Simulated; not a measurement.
# TiO2, Ti24HO48 defect cell: relaxing cell and atoms, single point, relaxing the atoms and nudged elastic band, part 4 of 4

Aim: for TiO2, Ti24HO48 defect cell, 5 runs in a chain (relaxing cell and atoms, single point, relaxing the atoms and nudged elastic band).

DFT PBEsol, scalar-relativistic, plane waves, PAW. Earlier steps stand in the parts before.

## (6) Nudged elastic band

It takes the final geometry of step 4.

Input file input.yaml:

```yaml
crystal:
  lattice:
    - [9.1824009548, 0.0, 0.0]
    - [0.0, 9.1824009548, 0.0]
    - [0.0, 0.0, 8.8170718953]
  atoms:
    - { symbol: Ti, position: [-0.0215715196, -0.0086717986, 0.0] }
    - { symbol: Ti, position: [0.0082490208, -0.0100578317, 0.3302518886] }
    - { symbol: Ti, position: [0.0082490208, -0.0100578317, 0.6697481114] }
    - { symbol: Ti, position: [0.0015782506, 0.5132825028, 0.0] }
    - { symbol: Ti, position: [0.0001139535, 0.5125813239, 0.3348243003] }
    - { symbol: Ti, position: [0.0001139535, 0.5125813239, 0.6651756997] }
    - { symbol: Ti, position: [0.5125309473, 0.0106154541, 0.0] }
    - { symbol: Ti, position: [0.4978307623, 0.0144987138, 0.3317496751] }
    - { symbol: Ti, position: [0.4978307623, 0.0144987138, 0.6682503249] }
    - { symbol: Ti, position: [0.4991369314, 0.4987627516, 0.0] }
    - { symbol: Ti, position: [0.5079605681, 0.4944130029, 0.3347922936] }
    - { symbol: Ti, position: [0.5079605681, 0.4944130029, 0.6652077064] }
    - { symbol: Ti, position: [0.2490608587, 0.2666899817, 0.1737807206] }
    - { symbol: Ti, position: [0.2336575843, 0.2487754059, 0.5] }
    - { symbol: Ti, position: [0.2490608587, 0.2666899817, 0.8262192794] }
    - { symbol: Ti, position: [0.2594212929, 0.7499387304, 0.1667933042] }
    - { symbol: Ti, position: [0.2629171499, 0.7457933667, 0.5] }
    - { symbol: Ti, position: [0.2594212929, 0.7499387304, 0.8332066958] }
    - { symbol: Ti, position: [0.760134969, 0.254761645, 0.1684996728] }
    - { symbol: Ti, position: [0.76381012, 0.2389516385, 0.5] }
    - { symbol: Ti, position: [0.760134969, 0.254761645, 0.8315003272] }
    - { symbol: Ti, position: [0.73721344, 0.749461635, 0.1699674894] }
    - { symbol: Ti, position: [0.7439685699, 0.7664954749, 0.5] }
    - { symbol: Ti, position: [0.73721344, 0.749461635, 0.8300325106] }
    - { symbol: O, position: [0.1633681188, 0.1336282733, 0.0] }
    - { symbol: O, position: [0.153209795, 0.1505243251, 0.3310358] }
    - { symbol: O, position: [0.153209795, 0.1505243251, 0.6689642] }
    - { symbol: O, position: [0.1521301768, 0.6510361087, 0.0] }
    - { symbol: O, position: [0.1512647352, 0.6520012056, 0.3329728693] }
    - { symbol: O, position: [0.1512647352, 0.6520012056, 0.6670271307] }
    - { symbol: O, position: [0.6548580306, 0.1516279939, 0.0] }
    - { symbol: O, position: [0.6517562635, 0.1523302272, 0.3325938126] }
    - { symbol: O, position: [0.6517562635, 0.1523302272, 0.6674061874] }
    - { symbol: O, position: [0.6508968679, 0.6490834581, 0.0] }
    - { symbol: O, position: [0.6520215629, 0.650405456, 0.3353927294] }
    - { symbol: O, position: [0.6520215629, 0.650405456, 0.6646072706] }
    - { symbol: O, position: [0.0956090338, 0.398332973, 0.1643709264] }
    - { symbol: O, position: [0.0957034063, 0.4009568364, 0.5] }
    - { symbol: O, position: [0.0956090338, 0.398332973, 0.8356290736] }
    - { symbol: O, position: [0.0935979133, 0.899768615, 0.1643376701] }
    - { symbol: O, position: [0.0975602314, 0.9010105838, 0.5] }
    - { symbol: O, position: [0.0935979133, 0.899768615, 0.8356623299] }
    - { symbol: O, position: [0.595996812, 0.4012257672, 0.1659865079] }
    - { symbol: O, position: [0.5965950114, 0.4013772466, 0.5] }
    - { symbol: O, position: [0.595996812, 0.4012257672, 0.8340134921] }
    - { symbol: O, position: [0.5954170261, 0.8995717975, 0.1676496496] }
    - { symbol: O, position: [0.595646187, 0.902410453, 0.5] }
    - { symbol: O, position: [0.5954170261, 0.8995717975, 0.8323503504] }
    - { symbol: O, position: [0.3455740069, 0.3478844582, 0.0] }
    - { symbol: O, position: [0.3470583124, 0.3471920404, 0.335924813] }
    - { symbol: O, position: [0.3470583124, 0.3471920404, 0.664075187] }
    - { symbol: O, position: [0.3408168229, 0.8535711281, 0.0] }
    - { symbol: O, position: [0.3455337416, 0.8484415428, 0.3333384837] }
    - { symbol: O, position: [0.3455337416, 0.8484415428, 0.6666615163] }
    - { symbol: O, position: [0.8457975212, 0.3492687576, 0.0] }
    - { symbol: O, position: [0.8466521083, 0.3477403398, 0.3341837396] }
    - { symbol: O, position: [0.8466521083, 0.3477403398, 0.6658162604] }
    - { symbol: O, position: [0.8423824497, 0.8439936747, 0.0] }
    - { symbol: O, position: [0.8462631669, 0.8466727058, 0.3314384323] }
    - { symbol: O, position: [0.8462631669, 0.8466727058, 0.6685615677] }
    - { symbol: O, position: [0.4036194501, 0.0985055863, 0.1643506218] }
    - { symbol: O, position: [0.4006741286, 0.0980299306, 0.5] }
    - { symbol: O, position: [0.4036194501, 0.0985055863, 0.8356493782] }
    - { symbol: O, position: [0.4020382852, 0.5983269267, 0.1666441743] }
    - { symbol: O, position: [0.4025533584, 0.5965352782, 0.5] }
    - { symbol: O, position: [0.4020382852, 0.5983269267, 0.8333558257] }
    - { symbol: O, position: [0.9031214423, 0.0987528021, 0.1672055621] }
    - { symbol: O, position: [0.9036957733, 0.0962487639, 0.5] }
    - { symbol: O, position: [0.9031214423, 0.0987528021, 0.8327944379] }
    - { symbol: O, position: [0.9011929593, 0.5969225181, 0.1668745792] }
    - { symbol: O, position: [0.902189194, 0.5974567963, 0.5] }
    - { symbol: O, position: [0.9011929593, 0.5969225181, 0.8331254208] }
    - { symbol: H, position: [0.2327892021, 0.0508979361, 0.0] }
total_charge: 1
scf:
  occupations: { method: gaussian, width: 0.02 }
output:
  forces: true
  stress: false
  eigenvalues: true
hamiltonian:
  xc: pbesol
kpoints:
  mp_grid: { grid: [1, 1, 1] }
neb:
  images: 5
  f_tol: 0.04
  final_atoms:
    - { symbol: Ti, position: [-0.0007913939, -0.009430792, -4.8913e-06] }
    - { symbol: Ti, position: [-0.0007913939, -0.009430792, 0.3333382247] }
    - { symbol: Ti, position: [-0.0043285698, -0.012643857, 0.6666666667] }
    - { symbol: Ti, position: [-0.0003585301, 0.5130377628, -0.0033411822] }
    - { symbol: Ti, position: [-0.0003585301, 0.5130377628, 0.3366745155] }
    - { symbol: Ti, position: [0.016416692, 0.5060939267, 0.6666666667] }
    - { symbol: Ti, position: [0.516759727, 0.0012716365, -0.0070242538] }
    - { symbol: Ti, position: [0.516759727, 0.0012716365, 0.3403575871] }
    - { symbol: Ti, position: [0.4988103894, 0.0163357852, 0.6666666667] }
    - { symbol: Ti, position: [0.5041285345, 0.4896887245, -0.0019009838] }
    - { symbol: Ti, position: [0.5041285345, 0.4896887245, 0.3352343171] }
    - { symbol: Ti, position: [0.4885574067, 0.4866173242, 0.6666666667] }
    - { symbol: Ti, position: [0.2407144283, 0.2711684281, 0.1666666667] }
    - { symbol: Ti, position: [0.2399578658, 0.2416589994, 0.4969531751] }
    - { symbol: Ti, position: [0.2399578658, 0.2416589994, 0.8363801583] }
    - { symbol: Ti, position: [0.2607735088, 0.737945017, 0.1666666667] }
    - { symbol: Ti, position: [0.2641981537, 0.7525767735, 0.4984404693] }
    - { symbol: Ti, position: [0.2641981537, 0.7525767735, 0.8348928641] }
    - { symbol: Ti, position: [0.7632576608, 0.2492822986, 0.1666666667] }
    - { symbol: Ti, position: [0.7623584108, 0.2501051696, 0.5015244315] }
    - { symbol: Ti, position: [0.7623584108, 0.2501051696, 0.8318089019] }
    - { symbol: Ti, position: [0.7482694571, 0.7501058204, 0.1666666667] }
    - { symbol: Ti, position: [0.7444154571, 0.7421634652, 0.5015053565] }
    - { symbol: Ti, position: [0.7444154571, 0.7421634652, 0.8318279769] }
    - { symbol: O, position: [0.1497680882, 0.1564919834, 0.0022926645] }
    - { symbol: O, position: [0.1497680882, 0.1564919834, 0.3310406688] }
    - { symbol: O, position: [0.1505736656, 0.1528531873, 0.6666666667] }
    - { symbol: O, position: [0.1495417766, 0.6547755584, -0.0008346528] }
    - { symbol: O, position: [0.1495417766, 0.6547755584, 0.3341679862] }
    - { symbol: O, position: [0.1522863234, 0.654612369, 0.6666666667] }
    - { symbol: O, position: [0.648195165, 0.1547520667, 0.002392355] }
    - { symbol: O, position: [0.648195165, 0.1547520667, 0.3309409783] }
    - { symbol: O, position: [0.6507829616, 0.1545225613, 0.6666666667] }
    - { symbol: O, position: [0.6511440625, 0.6541713192, 0.0005966964] }
    - { symbol: O, position: [0.6511440625, 0.6541713192, 0.3327366369] }
    - { symbol: O, position: [0.6513069828, 0.6536190419, 0.6666666667] }
    - { symbol: O, position: [0.0937276815, 0.4077140285, 0.1666666667] }
    - { symbol: O, position: [0.0964622468, 0.4039462266, 0.4981034024] }
    - { symbol: O, position: [0.0964622468, 0.4039462266, 0.835229931] }
    - { symbol: O, position: [0.1031341338, 0.9094781201, 0.1666666667] }
    - { symbol: O, position: [0.0981534876, 0.9047539667, 0.5000282196] }
    - { symbol: O, position: [0.0981534876, 0.9047539667, 0.8333051137] }
    - { symbol: O, position: [0.5991445176, 0.4045662465, 0.1666666667] }
    - { symbol: O, position: [0.5974296798, 0.4036346463, 0.5009207853] }
    - { symbol: O, position: [0.5974296798, 0.4036346463, 0.8324125481] }
    - { symbol: O, position: [0.5975376059, 0.904694563, 0.1666666667] }
    - { symbol: O, position: [0.5969674212, 0.9031566705, 0.5025318736] }
    - { symbol: O, position: [0.5969674212, 0.9031566705, 0.8308014597] }
    - { symbol: O, position: [0.3484863123, 0.3471628703, -0.0004094906] }
    - { symbol: O, position: [0.3484863123, 0.3471628703, 0.3337428239] }
    - { symbol: O, position: [0.3458402479, 0.3468221458, 0.6666666667] }
    - { symbol: O, position: [0.3481704822, 0.8468369459, 0.002182348] }
    - { symbol: O, position: [0.3481704822, 0.8468369459, 0.3311509853] }
    - { symbol: O, position: [0.3477895497, 0.8497170575, 0.6666666667] }
    - { symbol: O, position: [0.8466877721, 0.349266487, -0.0003088644] }
    - { symbol: O, position: [0.8466877721, 0.349266487, 0.3336421978] }
    - { symbol: O, position: [0.8471925284, 0.3481040751, 0.6666666667] }
    - { symbol: O, position: [0.8479608227, 0.8482703198, 9.80863e-05] }
    - { symbol: O, position: [0.8479608227, 0.8482703198, 0.333235247] }
    - { symbol: O, position: [0.8463356379, 0.8478640678, 0.6666666667] }
    - { symbol: O, position: [0.383291592, 0.0867411104, 0.1666666667] }
    - { symbol: O, position: [0.4004246909, 0.0971662614, 0.4978581464] }
    - { symbol: O, position: [0.4004246909, 0.0971662614, 0.835475187] }
    - { symbol: O, position: [0.4016653407, 0.5956319491, 0.1666666667] }
    - { symbol: O, position: [0.402209486, 0.5987114897, 0.4991654723] }
    - { symbol: O, position: [0.402209486, 0.5987114897, 0.834167861] }
    - { symbol: O, position: [0.9009838556, 0.0984456857, 0.1666666667] }
    - { symbol: O, position: [0.9017598105, 0.099154031, 0.499624872] }
    - { symbol: O, position: [0.9017598105, 0.099154031, 0.8337084614] }
    - { symbol: O, position: [0.8989883496, 0.5993055614, 0.1666666667] }
    - { symbol: O, position: [0.9003689342, 0.5983292665, 0.5020475986] }
    - { symbol: O, position: [0.9003689342, 0.5983292665, 0.8312857347] }
    - { symbol: H, position: [0.300736621, 0.017126923, 0.1666666667] }
```

Command:

```sh
$ dft run input.yaml --threads 4 --pin off --max-ram 14336MiB --backend cpu --events-out ev --progress --plain --runs-dir out
```

Log (excerpt; [...] marks lines left out):

```text
Warning: neb: disabling space-group detection — the band's intermediate images generally break the endpoint symmetry, so no spatial operation reduces the k-mesh or symmetrises the density, except that a semilocal band can use its path's symmetry ahead of convergence; time reversal is [...]
Warning: RAYON_NUM_THREADS=4 ignored (pool sized by the plan → 4); use --threads N
[...]
Pseudopotentials: kind: paw
Pseudopotential: Ti, paw, valence charge 12, recommended cutoff 420 eV (normal), Ti.paw
Pseudopotential: O, paw, valence charge 6, recommended cutoff 420 eV (normal), O.paw
[...]
NEB image 0
Crystal: 73 atoms, lattice volume = 743.425 Å³
Basis set: ecut = 420 eV, 14577 PW (Γ), exchange–correlation on 128×128×120 points (8 copies of the dense FFT grid, shifted against one another)
Bands: 361, of which v1, the nominal top of the filled ones, is band 288 counted from 1 (287 counted from 0)
Symmetry: 1 space group operations
k-points: 1
[...]
SCF iter   1: F=—  HF=-86421.476997 eV  |F-HF|=—  |Δ(HF+E_count)|=         —  Δρ=1.76e-2  dr2=2.07e0  ethr=1.77e-3  ⟨swp⟩=4.0  Hψ=1318  notcnv=0  defer=29
[...]
NEB image 6
[...]
SCF iter   2: F=—  HF=-86421.164398 eV  |F-HF|=—  |Δ(HF+E_count)|=   3.13e-1  Δρ=8.58e-3  dr2=4.69e-1  ethr=3.61e-4  ⟨swp⟩=2.0  Hψ=570  notcnv=0  defer=65
```

## (7) More of the same log

Output, continued (excerpt; [...] marks lines left out):

```text
SCF iter   3: F=—  HF=-86421.083876 eV  |F-HF|=—  |Δ(HF+E_count)|=   8.05e-2  Δρ=2.26e-3  dr2=2.57e-2  ethr=8.13e-5  ⟨swp⟩=2.0  Hψ=447  notcnv=0  defer=65
[...]
NEB end point (image 0): max|allowed force component| = 9.335e-3 eV/Å (the criterion of neb.relax_end_points is 1.000e-2)
NEB end point (image 6): max|allowed force component| = 1.712e-2 eV/Å (the criterion of neb.relax_end_points is 1.000e-2)
NEB image 1
[...]
NEB image 2
[...]
NEB iter  16: max|band force component| = 8.620e-2 eV/Å  barrier→ = 0.5207 eV  barrier← = 0.5205 eV  CI = image 3  Δτ_max = 0.0080 Å  (38 SCF iters)
[...]
NEB iter  21: max|band force component| = 4.361e-2 eV/Å  barrier→ = 0.5186 eV  barrier← = 0.5183 eV  CI = image 3  Δτ_max = 0.0096 Å  (33 SCF iters)
NEB iter  22: max|band force component| = 3.670e-2 eV/Å  barrier→ = 0.5182 eV  barrier← = 0.5180 eV  CI = image 3  Δτ_max = 0.0039 Å  (33 SCF iters)
```

## (8) The output, continued

The log, continued (excerpt; [...] marks lines left out):

```text
NEB iter  23: max|band force component| = 3.670e-2 eV/Å  barrier→ = 0.5178 eV  barrier← = 0.5176 eV  CI = image 3  CI's point: of a kind that is not told: the force calls were inconclusive, a negative curvature could not be distinguished from the path's own, the only one lies far off the [...]
SCF converged after 6 iterations
Free energy (F): -86420.565120 eV
[...]
E sigma→0 (E₀):  -86420.565120 eV
Fermi energy:    10.129236 eV
[...]
    - { symbol: O, position: [0.9077362521643482, 0.10039490451881602, 0.8369029087480067] }
    - { symbol: O, position: [0.8991991349515466, 0.5991988750611991, 0.16609122413602556] }
    - { symbol: O, position: [0.900395756856838, 0.5979864549790725, 0.5036158645736427] }
    - { symbol: O, position: [0.8997893198637017, 0.5968382698615595, 0.8324391577302549] }
    - { symbol: H, position: [0.27857508287109195, 0.07653490263839703, 0.07956506386557297] }
```

Wall time 19 min (4 threads of Intel Xeon Platinum 8259CL at 2.50GHz (Skylake/Cascade Lake), shared host); peak memory 2.3 GiB.

## (9) Images and barrier

The 5 inner images lie between the fixed ends 0 and 6. Energy is taken from image 0, and the path length is the program's own coordinate along the band.

| image | path (Å) | energy (eV) | O25–H73 (Å) | O61–H73 (Å) | H73 x y z (Å) | band force (eV/Å) |
| --- | --- | --- | --- | --- | --- | --- |
| 0 | 0.000 | 0.0000 | 0.99 | 2.18 | 2.14 0.47 0.00 | - |
| 1 | 0.376 | 0.0380 | 0.99 | 1.95 | 2.19 0.54 0.23 | 0.025 |
| 2 | 0.752 | 0.1973 | 1.02 | 1.63 | 2.33 0.67 0.48 | 0.018 |
| 3* | 1.127 | 0.5178 | 1.28 | 1.20 | 2.56 0.70 0.70 | 0.015 |
| 4 | 1.555 | 0.2368 | 1.76 | 1.01 | 2.71 0.48 0.93 | 0.016 |
| 5 | 1.983 | 0.0367 | 2.15 | 0.99 | 2.76 0.25 1.20 | 0.037 |
| 6 | 2.411 | 0.0003 | 2.38 | 0.99 | 2.76 0.16 1.47 | - |

The star marks the climbing image.

image, energy (eV) and a bar:
```
        0      0.000 
        1      0.038 ##
        2      0.197 ###########
        3      0.518 ##############################
        4      0.237 ##############
        5      0.037 ##
        6      0.000
```

The top of the band by iteration:

| iteration | highest image above image 0 (eV) | largest band force (eV/Å) |
| --- | --- | --- |
| 1 | 1.3955 | 2.592 |
| 3 | 0.7958 | 6.188 |
| 5 | 0.5642 | 0.592 |
| 7 | 0.5545 | 0.280 |
| 9 | 0.5362 | 0.207 |
| 11 | 0.5292 | 0.064 |
| 13 | 0.5244 | 0.090 |
| 15 | 0.5214 | 0.117 |
| 17 | 0.5201 | 0.111 |
| 19 | 0.5193 | 0.046 |
| 21 | 0.5186 | 0.044 |
| 23 | 0.5178 | 0.037 |

Positions (Å) of image 3:

```xyz
73
Lattice="9.182 0.000 0.000 0.000 9.182 0.000 0.000 0.000 8.817" Properties=species:S:1:pos:R:3 pbc="T T T" image=3 dE=0.5178
Ti   -0.005   -0.114   -0.013
Ti    0.074   -0.041    2.919
Ti   -0.021   -0.135    5.873
Ti    0.007    4.715   -0.017
Ti   -0.059    4.751    2.965
Ti    0.058    4.668    5.859
Ti    4.765    0.016   -0.068
Ti    4.559    0.120    2.917
Ti    4.556    0.137    5.873
Ti    4.642    4.521   -0.007
Ti    4.702    4.574    2.949
Ti    4.545    4.453    5.871
Ti    2.273    2.594    1.546
Ti    2.141    2.276    4.427
Ti    2.198    2.290    7.366
Ti    2.410    6.831    1.458
Ti    2.401    6.851    4.392
Ti    2.430    6.868    7.340
Ti    7.014    2.281    1.475
Ti    6.980    2.237    4.412
Ti    7.019    2.292    7.335
Ti    6.871    6.980    1.474
Ti    6.766    6.984    4.409
Ti    6.778    6.786    7.321
O     1.573    1.246    0.099
O     1.392    1.427    2.923
O     1.389    1.380    5.901
O     1.381    5.982   -0.006
O     1.373    5.986    2.948
O     1.391    5.973    5.888
O     5.998    1.384    0.003
O     5.931    1.410    2.912
O     5.983    1.390    5.885
O     5.969    5.996    0.019
O     5.994    5.990    2.935
O     5.979    5.981    5.855
O     0.850    3.717    1.474
O     0.870    3.692    4.409
O     0.857    3.639    7.384
O     0.888    8.263    1.483
O     0.898    8.290    4.413
O     0.882    8.262    7.343
O     5.482    3.688    1.469
O     5.482    3.686    4.419
O     5.490    3.689    7.352
O     5.477    8.297    1.488
O     5.441    8.298    4.364
O     5.475    8.259    7.297
O     3.171    3.217   -0.010
O     3.203    3.193    3.000
O     3.178    3.153    5.915
O     3.193    7.749    0.001
O     3.177    7.771    2.936
O     3.177    7.784    5.867
O     7.756    3.206    0.006
O     7.765    3.191    2.947
O     7.769    3.181    5.867
O     7.771    7.778   -0.010
O     7.780    7.786    2.947
O     7.752    7.785    5.886
O     3.556    0.812    1.361
O     3.657    0.898    4.395
O     3.706    0.882    7.364
O     3.682    5.461    1.487
O     3.693    5.474    4.416
O     3.704    5.483    7.342
O     8.305    0.903    1.465
O     8.280    0.890    4.408
O     8.335    0.922    7.379
O     8.257    5.502    1.464
O     8.268    5.491    4.440
O     8.262    5.480    7.340
H     2.558    0.703    0.702
```

## (10) Summary of results

This closing draws on all 4 parts.

| step | system | set | k mesh | energy above the lowest (eV) | gap on the mesh (eV) | time |
| --- | --- | --- | --- | --- | --- | --- |
| 2 | TiO2 | A | 12×12×18 | n/a | 1.87 | 49 s |
| 3 | TiO2 | B | 1×1×1 | n/a | 1.83 | 5.7 s |
| 4 | Ti24HO48 defect cell | C | 1×1×1 | 0.000 | 1.99 | 2.2 min |
| 5 | Ti24HO48 defect cell | C | 1×1×1 | 0.000 | 1.99 | 2.3 min |

Energies compare only among runs of one formula, size, charge, level and basis; each such set counts from its lowest member. The letters name the sets, whose settings differ as the inputs show.

```
                    quantity                                                                      value
        relaxed cell, step 2  a = 4.591 Å, b = 4.591 Å, c = 2.939 Å, α = 90.00°, β = 90.00°, γ = 90.00°
            barrier forwards                                                                    0.52 eV
           barrier backwards                                                                    0.52 eV
second end relative to first                                                                   0.000 eV
               highest image                                                      3 of 0 to 6, climbing
             band iterations                                                                         23
lowest curvatures at the top                                                       -7.72 and 0.23 eV/Å²
```

What this shows: The barrier from the first end is 0.52 eV, 20 times kT at 300 K, which at an assumed attempt frequency of 10^13 s⁻¹ means a rate near 10^4 s⁻¹. The two ends lie within 1 meV of each other. The test of curvatures at the top gave "unresolved", so the point may be no simple saddle. Measured lattice constant a of TiO2: 4.592 Å (300 K; powder; quoted in “Phonon quarticity induced by changes in phonon-tracked hybridization during lattice expansion and its stabilization of rutile TiO2”, 2015, arxiv:1502.04667). This calculation gives 4.591 Å (0.0 %). 3 values of this kind are on record in papers (4.592 to 4.594 Å); this one was drawn at random among those near their median. Measured lattice constant c of TiO2: 2.958 Å (300 K; powder; quoted in “Phonon quarticity induced by changes in phonon-tracked hybridization during lattice expansion and its stabilization of rutile TiO2”, 2015, arxiv:1502.04667). This calculation gives 2.939 Å (-0.6 %). 2 values of this kind are on record in papers (2.958 to 2.959 Å); this one was drawn at random among those near their median. That is the cell relaxed with PBEsol, without thermal expansion or zero-point motion.

The gaps are Kohn-Sham values of a semilocal functional, not quasiparticle or optical gaps. Such gaps usually fall short of the measured ones.
